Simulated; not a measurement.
# H on Pt (111), part 2 of 4

Aim: for Pt, prepare the clean (111) slab, then compare the adsorption sites of H.

The steps go on from the part before.

## Step 4: Start: H, top (Pt)

input.yaml reads:

```yaml
crystal:
  lattice:
    - [2.823381085, 0.0, 0.0]
    - [-1.4116905425, 2.4451197442, 0.0]
    - [0.0, 0.0, 25.9158430076]
  atoms:
    - { symbol: Pt, position: [0.6666666667, 0.3333333333, 0.3279847002] }
    - { symbol: Pt, position: [0.3333333333, 0.6666666667, 0.4169372766] }
    - { symbol: Pt, position: [0.0, 0.0, 0.5047676287] }
    - { symbol: Pt, position: [0.6666666667, 0.3333333333, 0.5940922113] }
    - { symbol: H, position: [0.6666666667, 0.3333333333, 0.6589174227] }
basis:
  ecutwfc: 420
kpoints:
  mp_grid: { grid: [12, 12, 1] }
hamiltonian:
  xc: rpbe
scf:
  occupations: { method: gaussian, width: 0.1 }
output:
  forces: true
  eigenvalues: true
  write_density: true
  write_potential: true
  elf: true
  volumetric_format: npy
relax:
  adjacent_minimum: "off"
  f_tol: 0.03
  max_steps: 70
  constraints: [{ sites: [0, 1] }]
efield:
  axis: 3
  dipole_correction: true
```

On the command line:

```
$ dft run input.yaml --threads 1 --pin off --max-ram 2560MiB --backend cpu --events-out ev --progress --plain --runs-dir out
```

Output:

```text
Warning: RAYON_NUM_THREADS=1 ignored (pool sized by the plan → 1); use --threads N
Engine: dft, aarch64-unknown-linux-gnu
Pseudopotentials: kind: paw
Pseudopotential: Pt, paw, valence charge 18, recommended cutoff 420 eV (normal), Pt.paw
Pseudopotential: H, paw, valence charge 1, recommended cutoff 420 eV (normal), H.paw
Functional definition: RPBE
  parameter kappa = 0.804
  parameter beta = 0.06672455060314922
  exchange = rpbe_x(kappa = kappa, mu = beta*pi^2/3)
  correlation = pbe_c(beta = beta)
Crystal: 5 atoms, lattice volume = 178.910 Å³
Basis set: ecut = 420 eV, 3531 PW (Γ), exchange–correlation on 40×40×360 points (8 copies of the dense FFT grid, shifted against one another)
Bands: 44, of which v1, the nominal top of the filled ones, is band 37 counted from 1 (36 counted from 0)
Symmetry: 6 space group operations
Space group: P3m1 (ITA 156), of the structure as read, at distance tolerance 5.6e-5 Å
k-points: 19 of 144 (time reversal used)
Non-local potential: Pt, projectors of the file, l = 0: 3, l = 1: 2, l = 2: 2, l = 3: 1
Non-local potential: H, projectors of the file, l = 0: 2, l = 1: 1
PAW form: soft (Blöchl's): semilocal exchange-correlation on the pseudo side does not see the compensation charge
PAW frozen core: Pt, regenerated for the run's functional, and the local potential with it (the file was generated under x = pbe(κ = 0.804, μ = 0.2195149727645171), c = pbe(β = 0.06672455060314922))
PAW one-centre angular grid: Pt, 590 points (default); XC on 64 Gauss nodes
PAW one-centre angular grid: H, 110 points (default); XC on 64 Gauss nodes
Initial density: superposition of atomic densities (neutral atoms: chi_scale 0, normalization atom), corrected by the library's trained network
Initial wavefunctions: pseudopotential atomic-orbital guess
Functional: x = rpbe, c = pbe(β = 0.06672455060314922)
SCF iter   1: F=—  HF=-50162.276978 eV  |F-HF|=—  |Δ(HF+E_count)|=         —  Δρ=1.15e-2  dr2=2.98e0  ethr=1.77e-3  p=-0.008 e·Å  D=-8.28e-3 V/Å  ΔV_dip=0.21 eV  dr2_dipole=1.22e0  V_vac-E_F(+/−)=5.35/5.13 eV  ⟨swp⟩=8.6  Hψ=3660  notcnv=0
efield: sawtooth ramp at fractional position 0.9435 (placed from the atoms, in the widest stretch of the axis that holds none; the zero of the levels goes with the place), width 0.1000; the density the first Hamiltonian is built on has a dipole p = -0.008 e·Å; the dipole correction subtracts the counter field D = -8.28e-3 V/Å, which shifts the + side's vacuum level by +0.21 eV against the − side's; the planar-averaged density in the ramp window peaks in size at 1.5e-5 e/Å³
preconditioner: auto → LDOS  [metal: Δε(μ)=0.001 eV  Ē_g=7.232 eV  σ=0.100 eV  W_gap=0.00  n_scr=18 (ndim 8)  ℏωp=17.8 eV  f_vac=0.574  D(μ)=7.45/eV (n_scr^D=64)  β→1.0]
SCF iter   2: F=—  HF=-50162.240717 eV  |F-HF|=—  |Δ(HF+E_count)|=   3.63e-2  Δρ=5.90e-3  dr2=3.15e-1  ethr=1.77e-3  p=0.023 e·Å  D=2.30e-2 V/Å  ΔV_dip=-0.59 eV  dr2_dipole=5.44e-2  V_vac-E_F(+/−)=4.91/5.50 eV  ⟨swp⟩=2.1  Hψ=1058  notcnv=0  defer=30
SCF iter   3: F=—  HF=-50162.235091 eV  |F-HF|=—  |Δ(HF+E_count)|=   5.63e-3  Δρ=3.24e-3  dr2=8.69e-2  ethr=4.32e-4  p=0.014 e·Å  D=1.40e-2 V/Å  ΔV_dip=-0.36 eV  dr2_dipole=3.07e-2  V_vac-E_F(+/−)=5.12/5.49 eV  ⟨swp⟩=2.1  Hψ=1131  notcnv=0  defer=35
SCF iter   4: F=—  HF=-50162.229136 eV  |F-HF|=—  |Δ(HF+E_count)|=   5.96e-3  Δρ=8.27e-4  dr2=4.44e-3  ethr=1.19e-4  p=0.020 e·Å  D=2.06e-2 V/Å  ΔV_dip=-0.53 eV  dr2_dipole=4.62e-5  V_vac-E_F(+/−)=5.03/5.56 eV  ⟨swp⟩=1.9  Hψ=1058  notcnv=0  defer=35
SCF iter   5: F=—  HF=-50162.229107 eV  |F-HF|=—  |Δ(HF+E_count)|=   2.86e-5  Δρ=3.63e-4  dr2=1.38e-3  ethr=6.08e-6  p=0.020 e·Å  D=1.98e-2 V/Å  ΔV_dip=-0.51 eV  dr2_dipole=1.02e-4  V_vac-E_F(+/−)=5.04/5.55 eV  ⟨swp⟩=2.2  Hψ=1208  notcnv=0  defer=34
SCF iter   6: F=—  HF=-50162.229112 eV  |F-HF|=—  |Δ(HF+E_count)|=   4.80e-6  Δρ=2.00e-4  dr2=3.95e-4  ethr=1.89e-6  p=0.019 e·Å  D=1.96e-2 V/Å  ΔV_dip=-0.51 eV  dr2_dipole=3.16e-6  V_vac-E_F(+/−)=5.04/5.55 eV  ⟨swp⟩=1.0  Hψ=804  notcnv=0  defer=32
SCF iter   7: F=—  HF=-50162.229114 eV  |F-HF|=—  |Δ(HF+E_count)|=   1.65e-6  Δρ=7.57e-5  dr2=4.12e-5  ethr=5.41e-7  p=0.019 e·Å  D=1.96e-2 V/Å  ΔV_dip=-0.51 eV  dr2_dipole=5.17e-11  V_vac-E_F(+/−)=5.04/5.55 eV  ⟨swp⟩=1.1  Hψ=818  notcnv=0  defer=32
SCF iter   8: F=-50162.229113 eV  HF=-50162.229115 eV  |F-HF|=1.51e-6  |Δ(HF+E_count)|=   1.10e-6  Δρ=2.87e-5  dr2=2.91e-6  ethr=3.08e-8  p=0.019 e·Å  D=1.96e-2 V/Å  ΔV_dip=-0.51 eV  dr2_dipole=9.60e-8  V_vac-E_F(+/−)=5.04/5.55 eV  ⟨swp⟩=19.8  Hψ=7840  notcnv=0
SCF 1 converged in 8 iterations: F = -50162.229113 eV  dr2 = 2.91e-6
  Residual-converged pass: ⟨swp⟩=1.1  Hψ=913  notcnv=0  max |occ|·‖R‖ = 7.0e-9 eV (tolerance 1.0e-8 eV)  dr2=2.91e-6  dr2_onsite=8.64e-8  max |Δocc| = 7.1e-11
relax step   1: F+E_penalty+E_count = -50162.22911330 eV  Δ(F+E_penalty+E_count) = +0.000e0 eV  max|allowed force component| = 1.857e0 eV/Å  Δτ_max = 0.0000 Å  (8 SCF iters, dr2 threshold 2.25e-5 eV, accepted)
[... 13 lines left out ...]
relax step   2: F+E_penalty+E_count = -50162.34112374 eV  Δ(F+E_penalty+E_count) = -1.120e-1 eV  max|allowed force component| = 7.295e-1 eV/Å  Δτ_max = 0.1583 Å  (7 SCF iters, dr2 threshold 1.00e-4 eV, accepted)
[... 9 lines left out ...]
relax step   3: F+E_penalty+E_count = -50162.35524167 eV  Δ(F+E_penalty+E_count) = -1.412e-2 eV  max|allowed force component| = 7.518e-2 eV/Å  Δτ_max = 0.0565 Å  (6 SCF iters, dr2 threshold 3.33e-5 eV, accepted)
[... 11 lines left out ...]
relax step   4: F+E_penalty+E_count = -50162.35558377 eV  Δ(F+E_penalty+E_count) = -3.421e-4 eV  max|allowed force component| = 3.834e-3 eV/Å  Δτ_max = 0.0098 Å  (8 SCF iters, accepted)
WARN: The input density's exchange-correlation potential varies sharply where the density is thin. Do not read a vacuum level from v_tot or v_xc, or from such a field of the output density. On a cell that repeats whose density bears no net charge and no dipole along the vacuum's axis use v_es (v_loc + v_h of the components); under efield.dipole_correction with no amplitude use v_es + v_field, which holds any external_charges[].barrier, or the levels of the report's work_function block, which leave it out; under a non-zero efield.amplitude the vacuum is tilted and has no level; on a cell that repeats and bears such a dipole with no correction it is tilted too, and efield.dipole_correction with no amplitude gives each side of its ramp a level where efield: is served; in a cell that repeats whose density bears a net charge (total_charge, or a fill off its count) it is curved and has none; of a slab under crystal.periodic whose density bears no net charge use v_es, which has a level on each side, short of where the two are joined; of another it falls or rises all the way out and has none; of a slab beside external_charges read slab_vacuum_level instead, which it has where they leave it neutral. The grid or the basis barely resolves most such structure, and the values can differ between equally converged runs; as a rule a tighter scf.convergence.dr2_threshold does not remove it. Where the density itself ripples (under the LDA too) a higher basis.ecutwfc lessens it. The files hold the spikes' plane waves up to the density's cutoff. Files: v_tot and the like, and their columns of v_z.tsv (output.write_potential); v_xc and the like, and their columns of v_comp_z.tsv (output.write_potential_components); where files of the output density stand in their place, no point of their own thin density is over the threshold below, and this is of outcome.potential() and, of a run that writes arrays (npy), the arrays of these names. Measured: with its Gaussian average of σ = 0.25 Å subtracted twice, the exchange-correlation potential is over 0.1 eV at 14 of the grid points where the equally averaged density (valence and model cores) is under 1e-3 e/Å³, and 0.112 eV at the most among them, at an averaged density of 1.1e-8 e/Å³. See output.write_potential in the manual, Limitations
SCF converged after 8 iterations
Free energy (F): -50162.355584 eV
Harris-Foulkes:  -50162.355584 eV  (|F-HF|=1.11e-8)
Internal energy: -50162.314889 eV  (E = F + TS)
E sigma→0 (E₀):  -50162.335236 eV
Entropy (-TS):   -0.040695 eV (-8.139 meV/atom)
Fermi energy:    4.465334 eV
Dipole field:    D = 0.023490 V/Å  (p = 0.023225 e·Å, saw-weighted, corrected)
Work function:   Φ+ = 4.9598 eV   Φ− = 5.5685 eV
Levels:          The Fermi level and band energies are counted from a zero that moves with the ramp; work functions are not
--- Per-component energies (eV) ---
  E_band       = -1844.486917
  E_kinetic    = 2556.321142
  E_local      = -130437.290160  (includes V_loc(G=0)·N_el)
  E_nonlocal   = 797.946718
  E_hartree    = 63802.667507
  E_xc         = -1053.500054
  E_vxc        = -1217.359816  (∫ρ·V_xc dr)
  E_paw        = -37870.451459  (= ΣΔE_a)
  E_vpaw       = -1150.707747  (= ΣTr[D̂ρ^β])
  E_aug_tail   = -0.000315  (compensation charges beyond the density's cutoff)
  E_efield     = 0.000273  (sawtooth field / dipole correction)
  E_vefield    = 1.262251  (∫n·V_field dr)
  E_ewald      = 52042.140745
  E_core_change = -0.149285  (= ΣΔE_core)
  E_smearing   = -0.040695  (= −TS)
  E_closure    = 0.000000  (closes the sum)
  Σ components = -50162.355584   (vs F -50162.355584, Δ=0.00e0)
--- Forces (eV/Å), atoms counted from 1 ---
  atom   1  Pt     0.00000000    -0.00000000    -0.14193637
  atom   2  Pt     0.00000000     0.00000000     0.13925952
  atom   3  Pt     0.00000000    -0.00000000     0.00383362
  atom   4  Pt    -0.00000000     0.00000000    -0.00183943
  atom   5  H      0.00000000    -0.00000000     0.00064605
  max |Σ_I F_I| component: 3.66e-5 eV/Å
--- Band table (eV; the first three rows and the last of 19) ---
  k-point 0: bands = ["-93.8468", "-93.7541", "-93.7096", "-93.2996", "-48.2171", "-48.0554", "-47.8778", "-47.8778", "-47.8577", "-47.8577", "-47.8292", "-47.8273", "-47.8273", "-47.4923", "-47.4923", "-47.3288", "-4.5983", "-3.4928", "-2.3324", "-2.0885", "-1.3745", "0.9707", "1.1451", "1.1451", "1.2592", "1.2592", "1.2955", "1.4597", "1.4597", "1.6755", "1.6755", "2.5907", "3.0007", "3.0007", "3.1871", "3.1871", "3.7754", "3.7754", "4.3914", "4.3914", "4.8503", "8.5742", "9.6304", "10.0597"]
[... 3 lines left out ...]
--- Relaxed structure (4 steps of the walk, 4 accepted, 0 SCFs on fresh bases) ---
  F+E_penalty+E_count = -50162.35558377 eV   max|allowed force component| = 3.834e-3 eV/Å
  atoms:
    - { symbol: Pt, position: [0.6666666666666667, 0.33333333333333337, 0.32798470020000003] }
    - { symbol: Pt, position: [0.3333333333333333, 0.6666666666666667, 0.4169372766] }
    - { symbol: Pt, position: [-3.5622774930655977e-17, -1.418262074659244e-17, 0.506349184955476] }
    - { symbol: Pt, position: [0.6666666666666667, 0.33333333333333337, 0.5982367951475198] }
    - { symbol: H, position: [0.6666666666666667, 0.33333333333333337, 0.6581928498236392] }
```

It took 64 s on 1 thread of Arm Neoverse V1, shared host; peak memory 0.42 GiB.

The steps of the relaxation:

| step | E - E(step 1) (eV/cell) | largest force component (eV/Å) |
| --- | --- | --- |
| 1 | 0.0000 | 1.8568 |
| 2 | -0.1120 | 0.7295 |
| 3 | -0.1261 | 0.0752 |
| 4 | -0.1265 | 0.0038 |

Step 1 is the start.

This gives work function 4.96 eV (top face), 5.57 eV (bottom face); dipole along +c 0.023 e·Å per cell.

Density in a lattice plane of the grid's cell (edges 2.82 and 25.92 Å, at 0.333 of the third edge), which holds Pt and H.

Values in e/Å³, 12 rows by 6 columns:
```
 0.00  0.00  0.00  0.00  0.00  0.00
 0.00  0.00  0.00  0.00  0.00  0.00
 0.00  0.00  0.00  0.00  0.00  0.00
 0.07  0.03  0.07  0.34  1.03  0.34
 0.75  0.30  0.75  5.17  8.58  5.15
 0.99  1.76  0.98  0.37  0.24  0.37
 1.03  1.89  1.03  0.37  0.24  0.37
 0.97  0.35  0.97  6.92 11.44  6.91
 0.01  0.01  0.01  0.01  0.02  0.01
 0.00  0.00  0.00  0.00  0.00  0.00
 0.00  0.00  0.00  0.00  0.00  0.00
 0.00  0.00  0.00  0.00  0.00  0.00
```
Columns run along the first of these edges and rows up along the second, over one cell in 6 and 12 even steps from the bottom left corner. Atoms in the plane (fractional): Pt at (0.67, 0.33), Pt at (0.67, 0.60), H at (0.67, 0.66).

ELF in the same plane.

Values, 12 rows by 6 columns:
```
0.00 0.00 0.00 0.00 0.00 0.00
0.00 0.00 0.00 0.00 0.00 0.00
0.00 0.00 0.00 0.00 0.01 0.00
0.41 0.05 0.41 0.97 1.00 0.97
0.32 0.25 0.32 0.64 0.65 0.63
0.34 0.41 0.34 0.25 0.23 0.25
0.35 0.44 0.35 0.25 0.23 0.25
0.33 0.28 0.33 0.65 0.67 0.65
0.06 0.05 0.06 0.08 0.09 0.08
0.00 0.00 0.00 0.00 0.00 0.00
0.00 0.00 0.00 0.00 0.00 0.00
0.00 0.00 0.00 0.00 0.00 0.00
```
Columns run along the first of these edges and rows up along the second, over one cell in 6 and 12 even steps from the bottom left corner. Atoms in the plane (fractional): Pt at (0.67, 0.33), Pt at (0.67, 0.60), H at (0.67, 0.66).

Both are smooth fields of the valence electrons: close to the nuclei they are not physical.

Maxima of ELF outside the ion cores: 1.00 at H.

(Part 2 of 4 ends here.)
